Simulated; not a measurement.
# ScTaN2: from a guess to a relaxed structure

Where does this trial cell of ScTaN2 go when cell and atoms are let free?

Program: an electronic-structure code. Level of theory: DFT PBE, scalar-relativistic, plane waves, PAW. These are calculated values, not measurements.

## (1) The starting structure

The structure is hexagonal, space group P6_3/mmc (No. 194). The conventional cell has a = 3.063 Å, b = 3.063 Å, c = 10.623 Å, α = 90.00°, β = 90.00°, γ = 120.00°. Sc (site symmetry -3m) has 6 N at 2.21 Å as nearest neighbours. Ta (site symmetry -6m2) has 6 N at 2.22 Å as nearest neighbours. N (site symmetry 3m) is surrounded by 3 Sc at 2.21 Å and 3 Ta at 2.22 Å.

Structure file:

```
Sc Ta N
1.0
     3.06307    0.00000    0.00000
    -1.53154    2.65270    0.00000
     0.00000    0.00000   10.62310
Sc Ta N
2 2 4
Direct
  0.00000 0.00000 0.50000
  0.00000 0.00000 0.00000
  0.66667 0.33333 0.75000
  0.33333 0.66667 0.25000
  0.66667 0.33333 0.12426
  0.33333 0.66667 0.87574
  0.33333 0.66667 0.62426
  0.66667 0.33333 0.37574
```

The start is a polymorph listed in a database, not an invented cell.

## (2) The guess as it stands, on a coarse mesh

Contents of input.yaml:

```yaml
crystal:
  lattice:
    - [3.06307384, 0.0, 0.0]
    - [-1.53153692, 2.65269976, 0.0]
    - [0.0, 0.0, 10.62309742]
  atoms:
    - { symbol: Sc, position: [0.0, 0.0, 0.5] }
    - { symbol: Sc, position: [0.0, 0.0, 0.0] }
    - { symbol: Ta, position: [0.66666667, 0.33333333, 0.75] }
    - { symbol: Ta, position: [0.33333333, 0.66666667, 0.25] }
    - { symbol: "N", position: [0.66666667, 0.33333333, 0.12426188] }
    - { symbol: "N", position: [0.33333333, 0.66666667, 0.87573812] }
    - { symbol: "N", position: [0.33333333, 0.66666667, 0.62426188] }
    - { symbol: "N", position: [0.66666667, 0.33333333, 0.37573812] }
basis:
  ecutwfc: 420
kpoints:
  mp_grid: { grid: [6, 6, 2] }
hamiltonian:
  xc: pbe
scf:
  occupations: { method: gaussian, width: 0.1 }
  lower_state_search: "off"
output:
  forces: true
  stress: true
  eigenvalues: true
```

Run with:

```console
> dft run input.yaml --threads 1 --pin off --max-ram 2560MiB --backend cpu --events-out ev --progress --plain --runs-dir out
```

Log (excerpt; [...] marks lines left out):

```text
Warning: RAYON_NUM_THREADS=1 ignored (pool sized by the plan → 1); use --threads N
[...]
Pseudopotentials: kind: paw
Pseudopotential: Sc, paw, valence charge 11, recommended cutoff 420 eV (normal), Sc.paw
Pseudopotential: Ta, paw, valence charge 13, recommended cutoff 420 eV (normal), Ta.paw
Pseudopotential: N, paw, valence charge 5, recommended cutoff 420 eV (normal), N.paw
Functional definition: PBE
[...]
Crystal: 8 atoms, lattice volume = 86.317 Å³
Basis set: ecut = 420 eV, 1703 PW (Γ), exchange–correlation on 48×48×144 points (8 copies of the dense FFT grid, shifted against one another)
Bands: 42, of which v1, the nominal top of the filled ones, is band 34 counted from 1 (33 counted from 0)
Symmetry: 24 space group operations
[...]
Entropy (-TS):   -0.003038 eV (-0.380 meV/atom)
Fermi energy:    17.974145 eV
[...]
--- Forces (eV/Å), atoms counted from 1 ---
  atom   1  Sc    -0.00000000     0.00000000     0.00000000
  atom   2  Sc    -0.00000000     0.00000000    -0.00000000
  atom   3  Ta    -0.00000000    -0.00000000     0.00000000
  atom   4  Ta    -0.00000000     0.00000000     0.00000000
  atom   5  N     -0.00000000     0.00000000     0.07951077
  atom   6  N      0.00000000    -0.00000000    -0.07951077
  atom   7  N      0.00000000    -0.00000000     0.07951077
  atom   8  N     -0.00000000     0.00000000    -0.07951077
[...]
--- Stress (GPa, compression-positive) ---
        2.026288       0.000000      -0.000000
        0.000000       2.026288       0.000000
       -0.000000       0.000000       0.533470
  P = ⅓ Tr σ = 1.5287 GPa (15.287 kbar)
--- Band table (eV; the first three rows and the last of 14) ---
[...]
```

Wall time 3.8 s (1 thread of Arm Neoverse V2, shared host); peak memory 0.37 GiB.

Read-out: pressure 1.5 GPa, largest force 0.08 eV/Å, gap on this mesh none (metal). The relaxation goes to the converged mesh at once.

## (3) Spin check on a coarse mesh

Edit input.yaml of step 2 so:

```diff
@@ -8,4 +8,4 @@
     - { symbol: Sc, position: [0.0, 0.0, 0.0] }
-    - { symbol: Ta, position: [0.66666667, 0.33333333, 0.75] }
-    - { symbol: Ta, position: [0.33333333, 0.66666667, 0.25] }
+    - { symbol: Ta, position: [0.66666667, 0.33333333, 0.75], spin: 1.0 }
+    - { symbol: Ta, position: [0.33333333, 0.66666667, 0.25], spin: 1.0 }
     - { symbol: "N", position: [0.66666667, 0.33333333, 0.12426188] }
@@ -27 +27,4 @@
   eigenvalues: true
+  populations: true
+magnetization:
+  spin_polarized: true
```

Run with:

```console
> dft run input.yaml --threads 1 --pin off --max-ram 2560MiB --backend cpu --events-out ev --progress --plain --runs-dir out
```

Log (excerpt; [...] marks lines left out):

```text
[...]
SCF converged after 14 iterations
Magnetization: 0.0000 μB (34.0000 up, 34.0000 down)
Absolute magnetization: 0.0000 μB (∫|ρ↑−ρ↓|, with the PAW one-centre terms)
Spin contamination: 0.0000 ħ² per cell (⟨S²⟩ above its minimum at these occupations)
[...]
Free energy (F): -25685.234843 eV
[...]
E sigma→0 (E₀):  -25685.233325 eV
Entropy (-TS):   -0.003037 eV (-0.380 meV/atom)
Fermi energy:    17.974169 eV
[...]
  P = ⅓ Tr σ = 1.5288 GPa (15.288 kbar)
--- Band table (eV; the first three rows and the last of 28) ---
[...]
--- Löwdin populations: 8 sites ---
  site symbol       q [e]    m [muB]
     0     Sc     10.2221     0.0000
     1     Sc     10.2221     0.0000
     2     Ta     12.1590    -0.0000
     3     Ta     12.1590    -0.0000
     4      N      5.7427     0.0000
     5      N      5.7427     0.0000
     6      N      5.7427     0.0000
     7      N      5.7427     0.0000
  spilling = 0.003927 (of n_electrons = 68.000000)
```

It took 12 s on 1 thread of Arm Neoverse V2, shared host; peak memory 0.42 GiB.

By site:

```tsv
atom	Löwdin electrons
Sc1	10.22
Sc2	10.22
Ta3	12.16
Ta4	12.16
N5	5.74
N6	5.74
N7	5.74
N8	5.74
```

The Löwdin counts miss 0.27 of the 68 electrons, which the atomic orbitals do not span, so they are no charges.

The same cell is solved with trial moments on Ta. The largest site moment that stays is 0.00 μB and the cell's total 0.00 μB. The workflow keeps spin only above 0.25 μB on a site, so the next run goes without spin.

[end of part 1 of 2]
